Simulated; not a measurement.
# AgAsS: a trial structure relaxed, part 2 of 2

Aim: relax AgAsS from this start, structure listed in a database for this formula (Pnma, No. 62), and see where it ends.

DFT PBEsol, scalar-relativistic, plane waves, PAW. The steps go on from the part before.

### Step 5. Results

What follows sums up all 2 parts. Changes of volume or cell count from the first structure of part 1.

Formation energies count from the elements, computed with the same settings in runs not shown here.

| quantity | value |
| --- | --- |
| cell | a = 11.856 Å, b = 3.877 Å, c = 5.917 Å, α = 90.00°, β = 90.00°, γ = 90.00° |
| space group | Pnma (No. 62) |
| volume | 22.66 Å³/atom |
| gap on the mesh | none (metal) |
| formation energy from the elements | -0.058 eV/atom |

In words: The space group stayed Pnma, and from the first guess the volume went from 24.39 to 22.66 Å³/atom. With -0.06 eV/atom it lies under the elements, which doesn't yet make it stable against other compounds of them.

Wall times with 12 atoms in the input: PBEsol single point, 61 s; PBEsol cell relaxation (2 runs), 8.1 to 29 min each. They ran on one thread of AMD EPYC (Zen 3). This isn't a like-for-like benchmark. The hosts were shared, so the times are rough. The program was a development build.
